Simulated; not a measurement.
# HfV2: densities and their differences

Aim: see in HfV2 how the density differs from that of free atoms, which states sit where, how the functional moves the density, how the density follows a moved atom and how compression changes the bonding charge. The geometry is as listed and is not relaxed.

Computed with an electronic-structure code (DFT PBE, scalar-relativistic, plane waves, PAW, unless a step's input says otherwise).

## (1) The system as given

It takes space group Fd-3m (No. 227, cubic). The conventional cell has a = 7.412 Å, b = 7.412 Å, c = 7.412 Å, α = 90.00°, β = 90.00°, γ = 90.00°. Hf (site symmetry -43m) has 12 V at 3.07 Å and 4 Hf at 3.21 Å as nearest neighbours. V (site symmetry -3m) has 6 V at 2.62 Å as nearest neighbours.

Structure file:

```
Hf V
1.0
     0.00000    3.70600    3.70600
     3.70600    0.00000    3.70600
     3.70600    3.70600    0.00000
Hf V
2 4
Direct
  0.00000 0.00000 0.00000
  0.25000 0.25000 0.25000
  0.62500 0.62500 0.62500
  0.12500 0.62500 0.62500
  0.62500 0.62500 0.12500
  0.62500 0.12500 0.62500
```

The structure comes from the Crystallography Open Database.

## (2) Self-consistent density

input.yaml reads:

```yaml
crystal:
  lattice:
    - [0.0, 3.706, 3.706]
    - [3.706, 0.0, 3.706]
    - [3.706, 3.706, 0.0]
  atoms:
    - { symbol: Hf, position: [0.0, 0.0, 0.0] }
    - { symbol: Hf, position: [0.25, 0.25, 0.25] }
    - { symbol: V, position: [0.625, 0.625, 0.625], spin: 2.0 }
    - { symbol: V, position: [0.125, 0.625, 0.625], spin: 2.0 }
    - { symbol: V, position: [0.625, 0.625, 0.125], spin: 2.0 }
    - { symbol: V, position: [0.625, 0.125, 0.625], spin: 2.0 }
magnetization:
  spin_polarized: true
basis:
  ecutwfc: 420
  fft_grid_basis: typed
kpoints:
  mp_grid: { grid: [8, 8, 8] }
hamiltonian:
  xc: pbe
  pseudopotentials: { kind: paw }
scf:
  occupations: { method: gaussian, width: 0.05 }
output:
  forces: true
  stress: true
  eigenvalues: true
  bader: true
  write_density: true
  volumetric_format: npy
  populations: true
  elf: true
```

Command:

```sh
> dft run input.yaml --threads 2 --pin off --max-ram 4096MiB --backend cpu --events-out ev --progress --plain --runs-dir out
```

Standard output, cut to the lines that bear on the results:

```text
Warning: RAYON_NUM_THREADS=2 ignored (pool sized by the plan → 2); use --threads N
[...]
Pseudopotentials: kind: paw
Pseudopotential: Hf, paw, valence charge 26, recommended cutoff 420 eV (normal), Hf.paw
Pseudopotential: V, paw, valence charge 13, recommended cutoff 420 eV (normal), V.paw
Functional definition: PBE
[...]
Crystal: 6 atoms, lattice volume = 101.800 Å³
Basis set: ecut = 420 eV, 1989 PW (Γ), exchange–correlation on 72×72×72 points (8 copies of the dense FFT grid, shifted against one another)
Bands: 68, of which v1, the nominal top of the filled ones, is band 52 counted from 1 (51 counted from 0)
Symmetry: 48 space group operations
Space group: Fd-3m (ITA 227), of the structure as read, at distance tolerance 4.7e-5 Å
Magnetic group: BNS 227.128 (UNI 1630), of the structure as read, at distance tolerance 4.7e-5 Å
k-points: 29 of 512
[...]
Starting moments: Σ|m| = 8 μB on 4 of 6 sites
[...]
SCF iter   1: F=—  HF=-43094.687286 eV  |F-HF|=—  |Δ(HF+E_count)|=         —  Δρ=9.53e-2 (↑9.53e-2 ↓5.41e-2)  dr2=4.82e0  dr2_m=4.65e0  M=3.725 μB ∫|m|=3.725 μB  β_m=0.30  ethr=3.10e-3  ⟨swp⟩=3.7  Hψ=11214  notcnv=0
[...]
spin=Collinear: Kerker preconditioning applied to the charge; magnetization (m = ρ↑ − ρ↓) channel mixes plain (no charge-response kernel on spin).
[...]
Starting moments: Σ|m| = 16 μB on 6 of 6 sites
[...]
Free energy (F): -43092.097667 eV
[...]
E sigma→0 (E₀):  -43092.088854 eV
Entropy (-TS):   -0.017626 eV (-2.938 meV/atom)
Fermi energy:    17.045442 eV
[...]
--- Forces (eV/Å), atoms counted from 1 ---
  atom   1  Hf    -0.00000000    -0.00000000     0.00000000
  atom   2  Hf     0.00000000    -0.00000000    -0.00000000
  atom   3  V      0.00000000    -0.00000000     0.00000000
  atom   4  V      0.00000000    -0.00000000    -0.00000000
  atom   5  V      0.00000000    -0.00000000     0.00000000
  atom   6  V      0.00000000    -0.00000000     0.00000000
[...]
--- Stress (GPa, compression-positive) ---
       -5.000104      -0.000000      -0.000000
        0.000000      -5.000104      -0.000000
       -0.000000       0.000000      -5.000104
  P = ⅓ Tr σ = -5.0001 GPa (-50.001 kbar)
--- Band table (eV; the first three rows and the last of 58) ---
[...]
--- Löwdin populations: 6 sites ---
  site symbol       q [e]    m [muB]
     0     Hf     26.0430     0.1109
     1     Hf     26.0430     0.1109
     2      V     12.8128     0.2621
     3      V     12.8128     0.2621
     4      V     12.8128     0.2621
     5      V     12.8128     0.2621
  spilling = 0.006372 (of n_electrons = 104.000000)
--- Bader charges: 6 sites ---
  site symbol  charge [e]  shift [e]    m [muB]
     0     Hf      0.7614     0.0000     0.1129
     1     Hf      0.7614     0.0000     0.1129
     2      V     -0.3807     0.0000     0.2886
     3      V     -0.3807     0.0000     0.2886
     4      V     -0.3807     0.0000     0.2886
     5      V     -0.3807     0.0000     0.2886
  estimated error of the sums over rays = 3.3e-4 e
```

Wall time 96 s (2 threads of Arm Neoverse V1, shared host); peak memory 0.64 GiB.

## (3) The fields of the base run

The maps below are laid out on this run's own conventional cell (a, b, c = 7.412, 7.412, 7.412 Å).

Density in a lattice plane of the grid's cell (edges 7.41 and 7.41 Å, at 0.125 of the third edge), which holds V.

Ten even steps from ' ' (0.18 e/Å³) to '@' (14.64 e/Å³):
```
                ..::..                          
              ..**@@**..                        
              ..**@@**..                        
                ..::..                          
                                                
    ..::..                                      
  ..**@@**..                                    
  ..**@@**..                                    
    ..::..                                      
                                                
                                        ..::..  
                                      ..**@@**..
                                      ..**@@**..
                                        ..::..  
                                                
                            ..::..              
                          ..**@@**..            
                          ..**@@**..            
                            ..::..              
                                                
```
Columns run along the first of these edges and rows up along the second, over one cell in 24 and 20 even steps from the bottom left corner. Atoms in the plane (fractional): V at (0.12, 0.63), V at (0.63, 0.12), V at (0.38, 0.88), V at (0.88, 0.38).

ELF in the same plane.

Ten even steps from ' ' (0.12) to '@' (0.75):
```
::..  ..==--  ::##@@##::  --==----==++++--    ..
    ..--++::  **@@@@@@##  ::****==--::::::..    
::--==****::  ##@@@@@@**  ::++--..        ..::::
++==----==--  ::##@@##::  --==..  ..::..    --++
::          ..          ::++--    ::--::    --++
  ::##@@##::  --==----==++++--    ..::..  ..==--
  **@@@@@@##  ::****==--::::::..        ..--++::
  ##@@@@@@**  ::++--..        ..::::::--==****::
  ::##@@##::  --==..  ..::..    --++++==----==--
..          ::++--    ::--::    --++::          
  --==----==++++--    ..::..  ..==--  ::##@@##::
  ::****==--::::::..        ..--++::  **@@@@@@##
  ::++--..        ..::::::--==****::  ##@@@@@@**
  --==..  ..::..    --++++==----==--  ::##@@##::
::++--    ::--::    --++::          ..          
++++--    ..::..  ..==--  ::##@@##::  --==----==
::::::..        ..--++::  **@@@@@@##  ::****==--
      ..::::::--==****::  ##@@@@@@**  ::++--..  
::..    --++++==----==--  ::##@@##::  --==..  ..
--::    --++::          ..          ::++--    ::
```
Columns run along the first of these edges and rows up along the second, over one cell in 24 and 20 even steps from the bottom left corner. Atoms in the plane (fractional): V at (0.12, 0.63), V at (0.63, 0.12), V at (0.38, 0.88), V at (0.88, 0.38).

Both are smooth fields of the valence electrons: close to the nuclei they are not physical.

Spin density (up less down) in a lattice plane of the grid's cell (edges 7.41 and 7.41 Å, at 0.125 of the third edge), which holds V.

Ten even steps from '0' (0.00 e/Å³) to '9' (0.20 e/Å³):
```
000000001221000000000000
000000016962000000000000
000000026961000000000000
000000012210000000000000
000000000000000000000000
001221000000000000000000
016962000000000000000000
026961000000000000000000
012210000000000000000000
000000000000000000000000
000000000000000000001221
000000000000000000016962
000000000000000000026961
000000000000000000012210
000000000000000000000000
000000000000001221000000
000000000000016962000000
000000000000026961000000
000000000000012210000000
000000000000000000000000
```
Columns run along the first of these edges and rows up along the second, over one cell in 24 and 20 even steps from the bottom left corner. Atoms in the plane (fractional): V at (0.12, 0.63), V at (0.63, 0.12), V at (0.38, 0.88), V at (0.88, 0.38).

The highest ELF values outside the cores: 0.56 between the atoms, 1.7 Å from V.

The reference for the deformation density is the superposition of neutral spherical atoms (taken from a run stopped after its first cycle, not shown).

Deformation density: the crystal less neutral atoms. These are valence pseudo-densities (PAW): inside the atomic spheres they are not the true ones.

Deformation density in a lattice plane of the grid's cell (edges 5.24 and 5.24 Å, at 0.625 of the third edge), which holds V.

Values in 10⁻³ e/Å³, 12 rows by 12 columns:
```
 27.33  20.45  21.66  22.99  21.58  22.90  30.92  31.52  20.34  13.50  29.07  33.24
 19.81  -9.15   8.56  29.74  22.90  -3.44  -1.39  27.18  32.69  41.73  38.92  29.07
  4.52 -49.07 -42.92  20.60  30.92  -1.39 -88.38   2.59  -1.39  31.66  41.73  13.50
-49.84 -68.31 -43.27  20.83  31.52  27.18   2.59 -75.54 -67.15  -1.39  32.69  20.34
 20.83 -43.27 -68.31 -49.84  20.34  32.69  -1.39 -67.15 -75.54   2.59  27.18  31.52
 20.60 -42.92 -49.07   4.52  13.50  41.73  31.66  -1.39   2.59 -88.38  -1.39  30.92
 29.74   8.56  -9.15  19.81  29.07  38.92  41.73  32.69  27.18  -1.39  -3.44  22.90
 22.99  21.66  20.45  27.33  33.24  29.07  13.50  20.34  31.52  30.92  22.90  21.58
 10.53   7.28  16.59  28.08  27.33  19.81   4.52 -49.84  20.83  20.60  29.74  22.99
  7.28  -8.54  -2.53  16.59  20.45  -9.15 -49.07 -68.31 -43.27 -42.92   8.56  21.66
 16.59  -2.53  -8.54   7.28  21.66   8.56 -42.92 -43.27 -68.31 -49.07  -9.15  20.45
 28.08  16.59   7.28  10.53  22.99  29.74  20.60  20.83 -49.84   4.52  19.81  27.33
```
Columns run along the first of these edges and rows up along the second, over one cell in 12 and 12 even steps from the bottom left corner. Atoms in the plane (fractional): V at (0.63, 0.63), V at (0.12, 0.63), V at (0.63, 0.13).

V–V (2.62 Å): Δρ is +0.03 e/Å³ at the midpoint. Hf–V (3.07 Å): Δρ is about zero at the midpoint. Hf–Hf (3.21 Å): Δρ is −0.01 e/Å³ at the midpoint. Outside the cores the largest gain is 0.05 e/Å³, 1.6 Å from a V nucleus, and the largest loss 0.05 e/Å³, at the edge of the Hf core regions. The rearranged charge, half the integral of |Δρ|, is about 0.21 e an atom. Bader charges: Hf +0.76 and V −0.38 e.

Metal or insulator at this level?

It is metallic at this level of theory.

## (4) Energy-resolved densities and projections

The windows are set from the levels of the base run, in eV from its Fermi level.

input.yaml reads:

```yaml
crystal:
  lattice:
    - [0.0, 3.706, 3.706]
    - [3.706, 0.0, 3.706]
    - [3.706, 3.706, 0.0]
  atoms:
    - { symbol: Hf, position: [0.0, 0.0, 0.0], spin: 0.07 }
    - { symbol: Hf, position: [0.25, 0.25, 0.25], spin: 0.07 }
    - { symbol: V, position: [0.625, 0.625, 0.625], spin: 0.2 }
    - { symbol: V, position: [0.125, 0.625, 0.625], spin: 0.2 }
    - { symbol: V, position: [0.625, 0.625, 0.125], spin: 0.2 }
    - { symbol: V, position: [0.625, 0.125, 0.625], spin: 0.2 }
magnetization:
  spin_polarized: true
basis:
  ecutwfc: 420
  fft_grid_basis: typed
kpoints:
  mp_grid: { grid: [8, 8, 8] }
hamiltonian:
  xc: pbe
  pseudopotentials: { kind: paw }
scf:
  occupations: { method: gaussian, width: 0.05 }
  n_extra_bands: 8
output:
  forces: true
  stress: false
  eigenvalues: true
  bader: false
  write_density: false
  volumetric_format: npy
  populations: true
  band_densities:
    - { e_range: [-0.25, 0.25] }
    - { e_range: [-1.2, 0.0] }
    - { e_range: [0.0, 1.2] }
    - { e_range: [-6.62, -4.4] }
    - { e_range: [-4.4, -2.2] }
    - { e_range: [-11.1, -10.99] }
  dos:
    e_range: [-30, 8]
    de: 0.02
    method: { smearing: { sigma: 0.03, scheme: gaussian } }
    projected: { site_lists: { Hf: [Hf], V: [V] } }
checkpoint:
  read: start.run
  write: ck
  compress: false
  write_wavefunctions: false
  write_every: 100000
```

Command:

```sh
> dft run input.yaml --threads 2 --pin off --max-ram 4096MiB --backend cpu --events-out ev --progress --plain --runs-dir out
```

Standard output, cut to the lines that bear on the results:

```text
Warning: the band count 60 (scf.n_extra_bands) hosts the net moment |M| = 0.9400 μB (N_el = 104) but caps the reachable moment at 2·n_bands − N_el = 16.0000 μB, below the 63 bands that the automatic rule leaves for it — a moment growing past the seed, or the majority channel's smearing [...]
Warning: checkpoint.read: spin seed differs: saved 4492ea87180d…, current d636c4a8d391…; the loaded state replaces the seed-built initial guess (but the starting_ns of a DFT+U solve that opens without the state's occupation matrices), so the run may converge into the producing seed's [...]
Warning: RAYON_NUM_THREADS=2 ignored (pool sized by the plan → 2); use --threads N
scf.n_extra_bands = 8 over 52 filled bands (N_el = 104.0): the run solves 60 bands
[...]
[... 4 set-up lines as earlier in the session ...]
[...]
Crystal: 6 atoms, lattice volume = 101.800 Å³
Basis set: ecut = 420 eV, 1989 PW (Γ), exchange–correlation on 72×72×72 points (8 copies of the dense FFT grid, shifted against one another)
[...]
  atom   1  Hf    -0.00000000    -0.00000000    -0.00000000
  atom   2  Hf     0.00000000     0.00000000    -0.00000000
  atom   3  V      0.00000000    -0.00000000    -0.00000000
  atom   4  V      0.00000000    -0.00000000    -0.00000000
  atom   5  V      0.00000000    -0.00000000     0.00000000
  atom   6  V      0.00000000    -0.00000000     0.00000000
[...]
--- Band table (eV; the first three rows and the last of 58) ---
[...]
--- Löwdin populations: 6 sites ---
  site symbol       q [e]    m [muB]
     0     Hf     26.0430     0.1109
     1     Hf     26.0430     0.1109
     2      V     12.8128     0.2621
     3      V     12.8128     0.2621
     4      V     12.8128     0.2621
     5      V     12.8128     0.2621
  spilling = 0.006372 (of n_electrons = 104.000000)
--- Band densities, each state counted as filled ---
  window                                       electrons  max residual (eV)  cut levels
  e_range: [-0.25, 0.25]             3.074219 + 4.390625             1.3e-4           0
  e_range: [-1.2, 0]                 8.500000 + 7.751953             1.7e-6           0
  e_range: [0, 1.2]                  2.337891 + 3.259766             1.3e-4           0
  e_range: [-6.62, -4.4]             0.654297 + 0.505859             9.3e-7           0
  e_range: [-4.4, -2.2]              3.113281 + 2.970703             1.0e-6           0
  e_range: [-11.1, -10.99]         14.000000 + 14.000000             4.6e-6           0
```

Run time: 34 s. Hardware: 2 threads of Arm Neoverse V1, shared host; peak memory 0.57 GiB.

```csv
window (eV from the Fermi level),what it holds,electrons a cell,main Löwdin character
−11.10 to −10.99 eV,a separate group of bands,28.00,Hf 4f (over 95 %)
−6.6 to −4.4 eV,the lower third of the occupied valence band,1.16,V 4s (50 %) and Hf 6s (40 %)
−4.4 to −2.2 eV,the middle third of the occupied valence band,6.08,"V 3d (35 %), V 4s (25 %) and Hf 5d (25 %)"
−1.2 to 0.0 eV,the filled states just under the Fermi level,16.25,V 3d (70 %) and Hf 5d (25 %)
−0.25 to +0.25 eV,the states at the Fermi level,7.46,V 3d (65 %) and Hf 5d (30 %)
0.0 to +1.2 eV,the empty states just over the Fermi level,5.60,V 3d (70 %) and Hf 5d (25 %)
```

Density of the states at the Fermi level, scaled to one electron a cell, in a lattice plane of the grid's cell (edges 5.24 and 5.24 Å, at 0.625 of the third edge), which holds V.

Ten even steps from '0' (5.49 × 10⁻³ per Å³) to '9' (123.59 × 10⁻³ per Å³):
```
000000000000000000000000
000000000000000000000000
000000000000000000000000
110000000000011000000000
122100000000122200000000
246531000001246521000000
259973100001259963100000
137995200000136995210000
013564200000012564210000
000122100000000222100000
000001100000000011000000
000000000000000000000000
000000000000000000000000
000000000000000000000000
000000000001122110000000
000000000001246531000000
000000000000259973100000
000000000000137995200000
000000000000013564210000
000000000000001122110000
```
Columns run along the first of these edges and rows up along the second, over one cell in 24 and 20 even steps from the bottom left corner. Atoms in the plane (fractional): V at (0.63, 0.63), V at (0.12, 0.63), V at (0.63, 0.13).

Projected on a minimal set of atomic orbitals (Löwdin), they are V 3d (65 %) and Hf 5d (30 %). In space (atomic cells sized by Bader volumes) the density divides as V about 75 % and Hf about 25 %. Its net spin polarisation is −18 % (up less down). 

## (5) The same cell with PBEsol

input.yaml reads:

```yaml
crystal:
  lattice:
    - [0.0, 3.706, 3.706]
    - [3.706, 0.0, 3.706]
    - [3.706, 3.706, 0.0]
  atoms:
    - { symbol: Hf, position: [0.0, 0.0, 0.0], spin: 0.07 }
    - { symbol: Hf, position: [0.25, 0.25, 0.25], spin: 0.07 }
    - { symbol: V, position: [0.625, 0.625, 0.625], spin: 0.2 }
    - { symbol: V, position: [0.125, 0.625, 0.625], spin: 0.2 }
    - { symbol: V, position: [0.625, 0.625, 0.125], spin: 0.2 }
    - { symbol: V, position: [0.625, 0.125, 0.625], spin: 0.2 }
magnetization:
  spin_polarized: true
basis:
  ecutwfc: 420
  fft_grid_basis: typed
kpoints:
  mp_grid: { grid: [8, 8, 8] }
hamiltonian:
  xc: pbesol
  pseudopotentials: { kind: paw }
scf:
  occupations: { method: gaussian, width: 0.05 }
output:
  forces: true
  stress: true
  eigenvalues: true
  bader: true
  write_density: true
  volumetric_format: npy
  populations: true
```

Command:

```sh
> dft run input.yaml --threads 2 --pin off --max-ram 4096MiB --backend cpu --events-out ev --progress --plain --runs-dir out
```

Standard output, cut to the lines that bear on the results:

```text
Warning: RAYON_NUM_THREADS=2 ignored (pool sized by the plan → 2); use --threads N
[...]
[... 3 set-up lines as earlier in the session ...]
Functional definition: PBEsol
[...]
Crystal: 6 atoms, lattice volume = 101.800 Å³
Basis set: ecut = 420 eV, 1989 PW (Γ), exchange–correlation on 72×72×72 points (8 copies of the dense FFT grid, shifted against one another)
Bands: 63, of which v1, the nominal top of the filled ones, is band 52 counted from 1 (51 counted from 0)
[... 2 set-up lines as earlier in the session ...]
Magnetic group: BNS 227.128 (UNI 1630), of the structure as read, at distance tolerance 4.7e-5 Å
k-points: 29 of 512
[...]
Starting moments: Σ|m| = 0.94 μB on 6 of 6 sites
[...]
  atom   6  V      0.00000000    -0.00000000    -0.00000000
[...]
--- Stress (GPa, compression-positive) ---
      -10.574448      -0.000000       0.000000
        0.000000     -10.574448       0.000000
        0.000000       0.000000     -10.574448
  P = ⅓ Tr σ = -10.5744 GPa (-105.744 kbar)
--- Band table (eV; the first three rows and the last of 58) ---
[...]
--- Löwdin populations: 6 sites ---
  site symbol       q [e]    m [muB]
     0     Hf     26.0518     0.0983
     1     Hf     26.0518     0.0983
     2      V     12.8096     0.2441
     3      V     12.8096     0.2441
     4      V     12.8096     0.2441
     5      V     12.8096     0.2441
  spilling = 0.006329 (of n_electrons = 104.000000)
--- Bader charges: 6 sites ---
  site symbol  charge [e]  shift [e]    m [muB]
     0     Hf      0.7148     0.0000     0.1037
     1     Hf      0.7148     0.0000     0.1037
     2      V     -0.3574     0.0000     0.2663
     3      V     -0.3574     0.0000     0.2663
     4      V     -0.3574     0.0000     0.2663
     5      V     -0.3574     0.0000     0.2663
  estimated error of the sums over rays = 3.0e-4 e
```

Run time: 54 s. Hardware: 2 threads of Arm Neoverse V1, shared host; peak memory 0.6 GiB.

(Continued in part 2 of 2.)
